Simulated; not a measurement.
# Ga3Se: symmetry broken, then relaxed

Aim: for Ga3Se, relax the cell and disturb the structure and relax it again.

Program: an electronic-structure code. Level of theory: DFT PBEsol, scalar-relativistic, plane waves, PAW. These are calculated values, not measurements.

## (1) Starting point

The structure is cubic, space group Pm-3m (No. 221). Conventional cell: a = 4.432 Å, b = 4.432 Å, c = 4.432 Å, α = 90.00°, β = 90.00°, γ = 90.00°. Ga (site symmetry 4/mmm) has 8 Ga at 3.13 Å and 4 Se at 3.13 Å in its first shell of neighbours. Around Se (site symmetry m-3m) lie 12 Ga at 3.13 Å.

As a file:

```
CELL_PARAMETERS angstrom
4.43246 0.00000 0.00000
0.00000 4.43246 0.00000
0.00000 0.00000 4.43246
ATOMIC_POSITIONS crystal
Ga 0.00000 0.50000 0.50000
Ga 0.50000 0.00000 0.50000
Ga 0.50000 0.50000 0.00000
Se 0.00000 0.00000 0.00000
```

The structure comes from the Materials Project (structure only).

## (2) A first look at the start

input.yaml

```yaml
crystal:
  lattice:
    - [4.432465, 0.0, 0.0]
    - [0.0, 4.432465, 0.0]
    - [0.0, 0.0, 4.432465]
  atoms:
    - { symbol: Ga, position: [0.0, 0.5, 0.5] }
    - { symbol: Ga, position: [0.5, 0.0, 0.5] }
    - { symbol: Ga, position: [0.5, 0.5, 0.0] }
    - { symbol: Se, position: [0.0, 0.0, 0.0] }
basis:
  ecutwfc: 420
kpoints:
  mp_grid: { grid: [4, 4, 4] }
hamiltonian:
  xc: pbesol
scf:
  occupations: { method: gaussian, width: 0.1 }
output:
  forces: true
  stress: true
  eigenvalues: true
```

On the command line:

```console
$ dft run input.yaml --threads 2 --pin off --max-ram 5120MiB --backend cpu --events-out ev --progress --plain --runs-dir out
```

Log, shortened:

```text
[...]
SCF converged after 6 iterations
Free energy (F): -16653.790909 eV
[...]
E sigma→0 (E₀):  -16653.786010 eV
Entropy (-TS):   -0.009797 eV (-2.449 meV/atom)
Fermi energy:    8.535451 eV
[...]
--- Forces (eV/Å), atoms counted from 1 ---
  atom   1  Ga     0.00000000     0.00000000    -0.00000000
  atom   2  Ga     0.00000000    -0.00000000    -0.00000000
  atom   3  Ga     0.00000000    -0.00000000    -0.00000000
  atom   4  Se    -0.00000000     0.00000000    -0.00000000
[...]
--- Stress (GPa, compression-positive) ---
       -3.166918       0.000000       0.000000
        0.000000      -3.166918       0.000000
       -0.000000       0.000000      -3.166918
  P = ⅓ Tr σ = -3.1669 GPa (-31.669 kbar)
--- Band table (eV; the first three rows and the last of 10) ---
[...]
```

It took 5.1 s on 2 threads of Intel Xeon Platinum 8488C (Sapphire Rapids), shared host; peak memory 0.45 GiB.

Read-out: pressure -3.2 GPa, largest force 0.00 eV/Å, gap on this mesh none (metal). By this gap the next run takes a mesh of 10×10×10.

## (3) Full relaxation

Edit input.yaml of step 2 so:

```diff
@@ -13,3 +13,3 @@
 kpoints:
-  mp_grid: { grid: [4, 4, 4] }
+  mp_grid: { grid: [10, 10, 10] }
 hamiltonian:
@@ -22 +22,6 @@
   eigenvalues: true
+relax:
+  adjacent_minimum: "off"
+  f_tol: 0.005
+  max_steps: 80
+  cell: { stress_tol: 0.05 }
```

On the command line:

```console
$ dft run input.yaml --threads 2 --pin off --max-ram 5120MiB --backend cpu --events-out ev --progress --plain --runs-dir out
```

Log:

```text
Warning: RAYON_NUM_THREADS=2 ignored (pool sized by the plan → 2); use --threads N
Engine: dft, x86_64-unknown-linux-gnu
Pseudopotentials: kind: paw
Pseudopotential: Ga, paw, valence charge 13, recommended cutoff 420 eV (normal), Ga.paw
Pseudopotential: Se, paw, valence charge 16, recommended cutoff 420 eV (normal), Se.paw
Functional definition: PBEsol
  exchange = pbesol_x
  correlation = pbesol_c
Crystal: 4 atoms, lattice volume = 87.084 Å³
Basis set: ecut = 420 eV, 1743 PW (Γ), exchange–correlation on 60×60×60 points (8 copies of the dense FFT grid, shifted against one another)
Bands: 33, of which v1, the nominal top of the filled ones, is band 28 counted from 1 (27 counted from 0)
Symmetry: 48 space group operations
Space group: Pm-3m (ITA 221), of the structure as read, at distance tolerance 4.4e-5 Å
k-points: 56 of 1000
Non-local potential: Ga, projectors of the file, l = 0: 2, l = 1: 2, l = 2: 3, l = 3: 1
Non-local potential: Se, projectors of the file, l = 0: 2, l = 1: 2, l = 2: 3, l = 3: 1
PAW form: soft (Blöchl's): semilocal exchange-correlation on the pseudo side does not see the compensation charge
PAW frozen core: Ga, regenerated for the run's functional, and the local potential with it (the file was generated under x = pbe(κ = 0.804, μ = 0.2195149727645171), c = pbe(β = 0.06672455060314922))
PAW frozen core: Se, regenerated for the run's functional, and the local potential with it (the file was generated under x = pbe(κ = 0.804, μ = 0.2195149727645171), c = pbe(β = 0.06672455060314922))
PAW one-centre angular grid: Ga, 590 points (default); XC on 64 Gauss nodes
PAW one-centre angular grid: Se, 590 points (default); XC on 64 Gauss nodes
Initial density: superposition of atomic densities (neutral atoms: chi_scale 0, normalization atom), corrected by the library's trained network
Initial wavefunctions: pseudopotential atomic-orbital guess
Functional: x = pbesol(κ = 0.804, μ = 0.12345679012345678), c = pbesol(β = 0.046)
SCF iter   1: F=—  HF=-16653.848281 eV  |F-HF|=—  |Δ(HF+E_count)|=         —  Δρ=2.61e-3  dr2=1.27e-2  ethr=1.77e-3  ⟨swp⟩=6.2  Hψ=6729  notcnv=0
preconditioner: auto → Kerker (q_TF=auto, 2.527 Å⁻¹)  [metal: Δε(μ)=0.040 eV  Ē_g=14.267 eV  σ=0.100 eV  W_gap=0.22  n_scr=26 (ndim 8)  ℏωp=26.7 eV  f_vac=0.000  D(μ)=2.49/eV (n_scr^D=18)]
SCF iter   2: F=—  HF=-16653.843952 eV  |F-HF|=—  |Δ(HF+E_count)|=   4.33e-3  Δρ=1.15e-3  dr2=2.72e-3  ethr=2.31e-5  ⟨swp⟩=2.6  Hψ=3665  notcnv=0
SCF iter   3: F=—  HF=-16653.843405 eV  |F-HF|=—  |Δ(HF+E_count)|=   5.47e-4  Δρ=4.90e-4  dr2=4.01e-4  ethr=4.95e-6  ⟨swp⟩=1.8  Hψ=1907  notcnv=0
SCF iter   4: F=—  HF=-16653.843319 eV  |F-HF|=—  |Δ(HF+E_count)|=   8.55e-5  Δρ=2.03e-4  dr2=3.51e-5  ethr=7.29e-7  ⟨swp⟩=2.9  Hψ=3079  notcnv=0  defer=1
SCF iter   5: F=—  HF=-16653.843278 eV  |F-HF|=—  |Δ(HF+E_count)|=   4.10e-5  Δρ=7.29e-5  dr2=6.73e-6  ethr=6.37e-8  ⟨swp⟩=2.0  Hψ=3051  notcnv=0  defer=2
SCF iter   6: F=—  HF=-16653.843274 eV  |F-HF|=—  |Δ(HF+E_count)|=   4.13e-6  Δρ=3.01e-5  dr2=1.06e-6  ethr=1.22e-8  ⟨swp⟩=2.0  Hψ=3331  notcnv=0  defer=2
SCF iter   7: F=-16653.843273 eV  HF=-16653.843274 eV  |F-HF|=8.19e-8  |Δ(HF+E_count)|=   2.76e-7  Δρ=6.86e-6  dr2=6.40e-8  ethr=1.82e-10  ⟨swp⟩=5.7  Hψ=8422  notcnv=0
SCF 1 converged in 7 iterations: F = -16653.843273 eV  dr2 = 6.40e-8
relax step   1: F+E_penalty+E_count = -16653.84327349 eV  Δ(F+E_penalty+E_count) = +0.000e0 eV  max|allowed force component| = 1.399e-28 eV/Å  Δτ_max = 0.0000 Å  P = -3.649 GPa  Ω = 87.084 Å³  (7 SCF iters, dr2 threshold 1.00e-7 eV, accepted)
Crystal: 4 atoms, lattice volume = 79.722 Å³
Basis set: ecut = 420 eV, 1551 PW (Γ), exchange–correlation on 60×60×60 points (8 copies of the dense FFT grid, shifted against one another)
Initial density: handed on by an earlier stage of this run
Initial wavefunctions: those handed on with the density
iter 1 solved again at ethr=1.53e-4 eV; its pass at ethr=3.10e-3 eV (dr2=8.43e-2 eV) is discarded
SCF iter   1: F=—  HF=-16653.962655 eV  |F-HF|=—  |Δ(HF+E_count)|=         —  Δρ=6.00e-3  dr2=8.39e-2  ethr=1.53e-4  ⟨swp⟩=1.0  Hψ=8676  notcnv=0
preconditioner: auto → Kerker (q_TF=auto, 2.565 Å⁻¹)  [metal: Δε(μ)=0.074 eV  Ē_g=14.587 eV  σ=0.100 eV  W_gap=0.38  n_scr=26 (ndim 8)  ℏωp=27.9 eV  f_vac=0.000  D(μ)=2.61/eV (n_scr^D=18)]
SCF iter   2: F=—  HF=-16653.947469 eV  |F-HF|=—  |Δ(HF+E_count)|=   1.52e-2  Δρ=2.82e-3  dr2=2.30e-2  ethr=1.53e-4  ⟨swp⟩=1.6  Hψ=1900  notcnv=0
SCF iter   3: F=—  HF=-16653.941419 eV  |F-HF|=—  |Δ(HF+E_count)|=   6.05e-3  Δρ=1.06e-3  dr2=2.37e-3  ethr=4.17e-5  ⟨swp⟩=2.1  Hψ=2639  notcnv=0
SCF iter   4: F=—  HF=-16653.940745 eV  |F-HF|=—  |Δ(HF+E_count)|=   6.74e-4  Δρ=5.99e-4  dr2=4.14e-4  ethr=4.31e-6  ⟨swp⟩=2.3  Hψ=3343  notcnv=0
SCF iter   5: F=—  HF=-16653.940644 eV  |F-HF|=—  |Δ(HF+E_count)|=   1.01e-4  Δρ=2.26e-4  dr2=4.75e-5  ethr=7.53e-7  ⟨swp⟩=2.0  Hψ=3112  notcnv=0
SCF iter   6: F=—  HF=-16653.940587 eV  |F-HF|=—  |Δ(HF+E_count)|=   5.70e-5  Δρ=1.19e-4  dr2=9.70e-6  ethr=8.63e-8  ⟨swp⟩=2.0  Hψ=3394  notcnv=0
SCF iter   7: F=-16653.940583 eV  HF=-16653.940583 eV  |F-HF|=1.15e-7  |Δ(HF+E_count)|=   3.62e-6  Δρ=1.84e-5  dr2=3.68e-7  ethr=7.27e-10  ⟨swp⟩=3.4  Hψ=8004  notcnv=0
the search or the solves at the SCF's close seem to have found levels that the self-consistency loop had missed (the run counts 2). By its estimate they hold under 1e-12 electrons; where the run keeps them, the occupations were computed again with them
SCF 2 converged in 7 iterations: F = -16653.940583 eV  dr2 = 3.68e-7
relax step   2: F+E_penalty+E_count = -16653.94058307 eV  Δ(F+E_penalty+E_count) = -9.731e-2 eV  max|allowed force component| = 1.729e-29 eV/Å  Δτ_max = 0.0000 Å  P = -0.239 GPa  Ω = 79.722 Å³  energy of the carried Pulay correction = +1.219e-3 eV  (7 SCF iters, dr2 threshold 4.00e-7 eV, accepted)
Crystal: 4 atoms, lattice volume = 79.254 Å³
iter 1 solved again at ethr=6.95e-7 eV; its pass at ethr=3.10e-3 eV (dr2=3.83e-4 eV) is discarded
SCF iter   1: F=—  HF=-16653.941068 eV  |F-HF|=—  |Δ(HF+E_count)|=         —  Δρ=4.05e-4  dr2=3.78e-4  ethr=6.95e-7  ⟨swp⟩=2.1  Hψ=7698  notcnv=0
preconditioner: auto → Kerker (q_TF=auto, 2.567 Å⁻¹)  [metal: Δε(μ)=0.028 eV  Ē_g=14.569 eV  σ=0.100 eV  W_gap=0.15  n_scr=26 (ndim 8)  ℏωp=28.0 eV  f_vac=0.000  D(μ)=2.58/eV (n_scr^D=18)]
SCF iter   2: F=—  HF=-16653.941001 eV  |F-HF|=—  |Δ(HF+E_count)|=   6.76e-5  Δρ=1.94e-4  dr2=1.08e-4  ethr=6.87e-7  ⟨swp⟩=1.6  Hψ=1898  notcnv=0
SCF iter   3: F=—  HF=-16653.940950 eV  |F-HF|=—  |Δ(HF+E_count)|=   5.08e-5  Δρ=7.14e-5  dr2=1.11e-5  ethr=1.97e-7  ⟨swp⟩=2.1  Hψ=2914  notcnv=0
SCF iter   4: F=—  HF=-16653.940947 eV  |F-HF|=—  |Δ(HF+E_count)|=   3.23e-6  Δρ=4.09e-5  dr2=1.99e-6  ethr=2.01e-8  ⟨swp⟩=2.0  Hψ=3370  notcnv=0
SCF iter   5: F=—  HF=-16653.940946 eV  |F-HF|=—  |Δ(HF+E_count)|=   5.25e-7  Δρ=1.51e-5  dr2=2.15e-7  ethr=3.62e-9  ⟨swp⟩=2.0  Hψ=3112  notcnv=0
SCF iter   6: F=-16653.940946 eV  HF=-16653.940946 eV  |F-HF|=2.81e-8  |Δ(HF+E_count)|=   1.80e-7  Δρ=8.22e-6  dr2=4.35e-8  ethr=2.59e-10  ⟨swp⟩=4.1  Hψ=6694  notcnv=0
SCF 3 converged in 6 iterations: F = -16653.940946 eV  dr2 = 4.35e-8
relax step   3: F+E_penalty+E_count = -16653.94094595 eV  Δ(F+E_penalty+E_count) = -3.629e-4 eV  max|allowed force component| = 3.024e-30 eV/Å  Δτ_max = 0.0000 Å  P = +0.048 GPa  Ω = 79.254 Å³  energy of the carried Pulay correction = +1.301e-3 eV  (6 SCF iters, dr2 threshold 1.43e-7 eV, accepted)
Initial wavefunctions: pseudopotential atomic-orbital guess (no wavefunctions were taken with the density)
iter 1 solved again at ethr=1.16e-9 eV; its pass at ethr=3.10e-3 eV (dr2=6.38e-7 eV) is discarded
SCF iter   1: F=—  HF=-16653.939447 eV  |F-HF|=—  |Δ(HF+E_count)|=         —  Δρ=1.01e-4  dr2=2.92e-6  ethr=1.16e-9  ⟨swp⟩=3.9  Hψ=12852  notcnv=0
eigensolver tolerance schedule calibrated: the retry pair's looser diagonalisation under-reported the residual by θ = 0.78 (0.12/decade); ethr = c·dr2/N_el runs at the constant in force after the calibration composes with the one it found (an armed cap, an earlier calibration), c = 6.8e-2
preconditioner: auto → Kerker (q_TF=auto, 2.567 Å⁻¹)  [metal: Δε(μ)=0.030 eV  Ē_g=14.567 eV  σ=0.100 eV  W_gap=0.17  n_scr=26 (ndim 8)  ℏωp=28.0 eV  f_vac=0.000  D(μ)=2.58/eV (n_scr^D=18)]
SCF iter   2: F=—  HF=-16653.939424 eV  |F-HF|=—  |Δ(HF+E_count)|=   2.28e-5  Δρ=1.10e-4  dr2=4.44e-6  ethr=1.16e-9  ⟨swp⟩=2.5  Hψ=3540  notcnv=0
SCF iter   3: F=—  HF=-16653.939424 eV  |F-HF|=—  |Δ(HF+E_count)|=   9.39e-8  Δρ=2.79e-5  dr2=3.22e-7  ethr=1.16e-9  ⟨swp⟩=2.0  Hψ=3114  notcnv=0
SCF iter   4: F=—  HF=-16653.939424 eV  |F-HF|=—  |Δ(HF+E_count)|=   5.39e-7  Δρ=5.97e-6  dr2=3.03e-8  ethr=3.95e-10  ⟨swp⟩=2.0  Hψ=3108  notcnv=0
SCF iter   5: F=—  HF=-16653.939424 eV  |F-HF|=—  |Δ(HF+E_count)|=   3.25e-8  Δρ=2.74e-6  dr2=4.62e-9  ethr=3.72e-11  ⟨swp⟩=2.0  Hψ=3394  notcnv=0
SCF iter   6: F=—  HF=-16653.939424 eV  |F-HF|=—  |Δ(HF+E_count)|=   1.91e-9  Δρ=7.98e-7  dr2=4.56e-10  ethr=5.68e-12  ⟨swp⟩=2.0  Hψ=3391  notcnv=0
SCF iter   7: F=-16653.939424 eV  HF=-16653.939424 eV  |F-HF|=3.64e-12  |Δ(HF+E_count)|=  7.28e-11  Δρ=1.52e-7  dr2=2.49e-11  ethr=1.00e-12  ⟨swp⟩=3.4  Hψ=7071  notcnv=0
SCF 4 converged in 7 iterations: F = -16653.939424 eV  dr2 = 2.49e-11
relax step   4: F+E_penalty+E_count = -16653.93942355 eV  Δ(F+E_penalty+E_count) = +1.522e-3 eV  max|allowed force component| = 3.188e-30 eV/Å  Δτ_max = 0.0000 Å  P = +0.054 GPa  Ω = 79.254 Å³  stress off target by 5.43e-2 GPa  SCF on the basis re-selected at this cell (its energy is not comparable with the rows above)  (7 SCF iters)
basis re-selected at this cell: Δ(F+E_penalty+E_count) = +1.522e-3 eV, ΔP = +0.006 GPa vs the last step (what re-selecting the basis moved, of the pressure what is left beyond the Pulay correction that the steps carried, after the strain that the cell walked since its last selection, with what the two solves' SCF thresholds leave and, on support functions, any second-order correction that the steps lacked; it is no measure of the basis error at this ecutwfc). This SCF's stress stands 5.43e-2 GPa from its target on what of the cell is left free (relax.cell.stress_tol is 5.00e-2 GPa) and its largest allowed force component is 3.19e-30 eV/Å (relax.f_tol is 5.00e-3 eV/Å): not within both, so this SCF does not close the relaxation
Crystal: 4 atoms, lattice volume = 79.342 Å³
iter 1 solved again at ethr=2.50e-8 eV; its pass at ethr=3.10e-3 eV (dr2=1.37e-5 eV) is discarded
SCF iter   1: F=—  HF=-16653.939447 eV  |F-HF|=—  |Δ(HF+E_count)|=         —  Δρ=7.68e-5  dr2=1.36e-5  ethr=2.50e-8  ⟨swp⟩=2.0  Hψ=7981  notcnv=0
preconditioner: auto → Kerker (q_TF=auto, 2.567 Å⁻¹)  [metal: Δε(μ)=0.031 eV  Ē_g=14.562 eV  σ=0.100 eV  W_gap=0.17  n_scr=26 (ndim 8)  ℏωp=28.0 eV  f_vac=0.000  D(μ)=2.58/eV (n_scr^D=18)]
SCF iter   2: F=—  HF=-16653.939425 eV  |F-HF|=—  |Δ(HF+E_count)|=   2.18e-5  Δρ=3.67e-5  dr2=3.82e-6  ethr=2.48e-8  ⟨swp⟩=1.6  Hψ=1901  notcnv=0
SCF iter   3: F=—  HF=-16653.939422 eV  |F-HF|=—  |Δ(HF+E_count)|=   2.88e-6  Δρ=1.36e-5  dr2=3.86e-7  ethr=6.95e-9  ⟨swp⟩=2.0  Hψ=3230  notcnv=0
SCF iter   4: F=—  HF=-16653.939422 eV  |F-HF|=—  |Δ(HF+E_count)|=   1.14e-7  Δρ=7.69e-6  dr2=6.70e-8  ethr=7.03e-10  ⟨swp⟩=2.0  Hψ=3383  notcnv=0
SCF iter   5: F=—  HF=-16653.939422 eV  |F-HF|=—  |Δ(HF+E_count)|=   1.64e-8  Δρ=2.95e-6  dr2=7.73e-9  ethr=1.22e-10  ⟨swp⟩=2.0  Hψ=3112  notcnv=0
SCF iter   6: F=-16653.939422 eV  HF=-16653.939422 eV  |F-HF|=1.03e-9  |Δ(HF+E_count)|=   6.82e-9  Δρ=1.52e-6  dr2=1.65e-9  ethr=1.34e-11  ⟨swp⟩=4.1  Hψ=6720  notcnv=0
SCF 5 converged in 6 iterations: F = -16653.939422 eV  dr2 = 1.65e-9
relax step   5: F+E_penalty+E_count = -16653.93942170 eV  Δ(F+E_penalty+E_count) = +1.841e-6 eV  max|allowed force component| = 5.358e-30 eV/Å  Δτ_max = 0.0000 Å  P = -0.000 GPa  Ω = 79.342 Å³  energy of the carried Pulay correction = -1.670e-5 eV  (6 SCF iters, dr2 threshold 7.37e-9 eV, accepted)
iter 1 solved again at ethr=5.53e-9 eV; its pass at ethr=3.10e-3 eV (dr2=3.04e-6 eV) is discarded
SCF iter   1: F=—  HF=-16653.939455 eV  |F-HF|=—  |Δ(HF+E_count)|=         —  Δρ=1.90e-6  dr2=1.98e-9  ethr=5.53e-9  ⟨swp⟩=3.2  Hψ=12098  notcnv=0
SCF iter   2: F=—  HF=-16653.939433 eV  |F-HF|=—  |Δ(HF+E_count)|=   2.19e-5  Δρ=1.22e-6  dr2=1.03e-9  ethr=3.61e-12  ⟨swp⟩=2.2  Hψ=3387  notcnv=0
SCF iter   3: F=—  HF=-16653.939433 eV  |F-HF|=—  |Δ(HF+E_count)|=  2.69e-10  Δρ=2.78e-7  dr2=8.75e-11  ethr=1.86e-12  ⟨swp⟩=2.0  Hψ=2204  notcnv=0
SCF iter   4: F=-16653.939433 eV  HF=-16653.939433 eV  |F-HF|=3.27e-11  |Δ(HF+E_count)|=  7.28e-12  Δρ=1.80e-7  dr2=3.70e-11  ethr=1.00e-12  ⟨swp⟩=4.4  Hψ=6907  notcnv=0
SCF 6 converged in 4 iterations: F = -16653.939433 eV  dr2 = 3.70e-11
relax step   6: F+E_penalty+E_count = -16653.93943322 eV  Δ(F+E_penalty+E_count) = -1.151e-5 eV  max|allowed force component| = 8.217e-30 eV/Å  Δτ_max = 0.0000 Å  P = -0.000 GPa  Ω = 79.342 Å³  stress off target by 4.05e-4 GPa  SCF on the basis re-selected at this cell (its energy is not comparable with the rows above)  (4 SCF iters)
basis re-selected at this cell: Δ(F+E_penalty+E_count) = -1.151e-5 eV, ΔP = -0.000 GPa vs the last step (what re-selecting the basis moved, of the pressure what is left beyond the Pulay correction that the steps carried, after the strain that the cell walked since its last selection, with what the two solves' SCF thresholds leave and, on support functions, any second-order correction that the steps lacked; it is no measure of the basis error at this ecutwfc). This SCF's stress stands 4.05e-4 GPa from its target on what of the cell is left free (relax.cell.stress_tol is 5.00e-2 GPa) and its largest allowed force component is 8.22e-30 eV/Å (relax.f_tol is 5.00e-3 eV/Å): within both
SCF converged after 4 iterations
Free energy (F): -16653.939433 eV
Harris-Foulkes:  -16653.939433 eV  (|F-HF|=3.27e-11)
Internal energy: -16653.926527 eV  (E = F + TS)
E sigma→0 (E₀):  -16653.932980 eV
Entropy (-TS):   -0.012906 eV (-3.227 meV/atom)
Fermi energy:    9.743238 eV
--- Per-component energies (eV) ---
  E_band       = -471.433289
  E_kinetic    = 461.375982
  E_local      = -7550.161599  (includes V_loc(G=0)·N_el)
  E_nonlocal   = 675.347421
  E_hartree    = 3603.542306
  E_xc         = -310.739538
  E_vxc        = -273.704786  (∫ρ·V_xc dr)
  E_paw        = -7701.790472  (= ΣΔE_a)
  E_vpaw       = -991.374191  (= ΣTr[D̂ρ^β])
  E_aug_tail   = -0.000953  (compensation charges beyond the density's cutoff)
  E_ewald      = -5835.097058
  E_core_change = 3.597384  (= ΣΔE_core)
  E_smearing   = -0.012906  (= −TS)
  E_closure    = 0.000000  (closes the sum)
  Σ components = -16653.939433   (vs F -16653.939433, Δ=0.00e0)
--- Forces (eV/Å), atoms counted from 1 ---
  atom   1  Ga     0.00000000     0.00000000     0.00000000
  atom   2  Ga     0.00000000     0.00000000    -0.00000000
  atom   3  Ga    -0.00000000    -0.00000000     0.00000000
  atom   4  Se    -0.00000000    -0.00000000    -0.00000000
  max |Σ_I F_I| component: 5.26e-30 eV/Å
--- Stress (GPa, compression-positive) ---
       -0.000405       0.000000      -0.000000
        0.000000      -0.000405      -0.000000
       -0.000000      -0.000000      -0.000405
  P = ⅓ Tr σ = -0.0004 GPa (-0.004 kbar)
--- Band table (eV; the first three rows and the last of 56) ---
  k-point 0: bands = ["-38.4054", "-38.4054", "-38.4053", "-38.4053", "-38.4053", "-5.3292", "-5.2642", "-5.2642", "-5.2642", "-5.2006", "-5.2006", "-5.0980", "-5.0980", "-5.0980", "-5.0179", "-5.0179", "-5.0029", "-4.9516", "-4.9516", "-4.9516", "-4.2592", "2.1256", "5.6002", "5.6002", "5.6002", "7.0407", "7.0407", "11.4811", "11.4811", "11.4811", "14.3815", "14.3815", "14.3815"]
  k-point 1: bands = ["-38.4054", "-38.4054", "-38.4053", "-38.4053", "-38.4053", "-5.3188", "-5.2626", "-5.2580", "-5.2580", "-5.1996", "-5.1958", "-5.0995", "-5.0988", "-5.0988", "-5.0222", "-5.0177", "-5.0064", "-4.9597", "-4.9597", "-4.9516", "-4.2242", "2.0077", "5.1672", "5.6708", "5.6708", "7.0993", "7.7076", "11.2556", "11.3381", "11.3381", "13.7620", "14.0702", "14.0702"]
  k-point 2: bands = ["-38.4054", "-38.4053", "-38.4053", "-38.4053", "-38.4053", "-5.2902", "-5.2583", "-5.2400", "-5.2400", "-5.1968", "-5.1823", "-5.1037", "-5.1009", "-5.1009", "-5.0360", "-5.0183", "-5.0158", "-4.9827", "-4.9827", "-4.9516", "-4.1255", "1.6655", "4.6953", "5.8742", "5.8742", "7.2689", "8.6914", "10.8731", "10.8731", "11.0032", "12.6989", "13.7683", "13.7683"]
  k-point 55: bands = ["-38.4054", "-38.4054", "-38.4054", "-38.4052", "-38.4052", "-5.4096", "-5.2011", "-5.2011", "-5.2011", "-5.1822", "-5.1822", "-5.1822", "-5.0731", "-5.0731", "-5.0525", "-5.0525", "-5.0525", "-4.9835", "-4.9835", "-4.9835", "-2.9819", "4.3210", "4.3210", "4.3210", "4.5847", "4.5847", "4.5847", "5.8842", "14.1403", "14.1403", "14.1403", "19.0138", "19.0138"]
--- Relaxed structure (4 steps of the walk, 4 accepted, 2 SCFs on fresh bases) ---
  F+E_penalty+E_count = -16653.93943322 eV   max|allowed force component| = 8.217e-30 eV/Å   (the final SCF, on the basis selected at the relaxed cell)
  cell:  # Å, volume = 79.3419 Å³
    - [4.297021718780039, 9.950638046000717e-34, -7.703719777548943e-34]
    - [1.1234591342258875e-33, 4.297021718780039, 0.0]
    - [-8.345696425678021e-34, 0.0, 4.297021718780039]
  atoms:
    - { symbol: Ga, position: [6.227910625250434e-34, 0.5, 0.5] }
    - { symbol: Ga, position: [0.5, -1.5931864390174672e-34, 0.5] }
    - { symbol: Ga, position: [0.5, 0.5, 8.690107849188704e-35] }
    - { symbol: Se, position: [-1.173164559639992e-33, 1.4483513081984617e-35, -2.8967026163953556e-35] }
```

It took 18 s on 2 threads of Intel Xeon Platinum 8488C (Sapphire Rapids), shared host; peak memory 0.52 GiB.

Relaxation path:

| step | E - E(step 1) (eV/cell) | largest force component (eV/Å) | pressure (GPa) | volume (Å³) |
| --- | --- | --- | --- | --- |
| 1 | 0.0000 | 0.0000 | -3.65 | 87.08 |
| 2 | -0.0973 | 0.0000 | -0.24 | 79.72 |
| 3 | -0.0977 | 0.0000 | 0.05 | 79.25 |
| 4 | -0.0962 | 0.0000 | 0.05 | 79.25 |
| 5 | -0.0961 | 0.0000 | 0.00 | 79.34 |
| 6 | -0.0962 | 0.0000 | 0.00 | 79.34 |

Step 1 is the start. Steps 4, 6 each repeat the geometry before them on a plane-wave basis chosen anew, so the energy can jump there without any move.

|  | before | after | change |
| --- | --- | --- | --- |
| a (Å) | 4.432 | 4.297 | -3.1 % |
| b (Å) | 4.432 | 4.297 | -3.1 % |
| c (Å) | 4.432 | 4.297 | -3.1 % |
| volume (Å³/atom) | 21.77 | 19.84 | -8.9 % |
| shortest distance (Å) | 3.134 | 3.038 | -3.1 % |
| space group (0.01 Å) | Pm-3m | Pm-3m | same |

The run keeps the 48 symmetry operations of the start, so it could not have lowered the symmetry.

(Continued in part 2 of 3.)
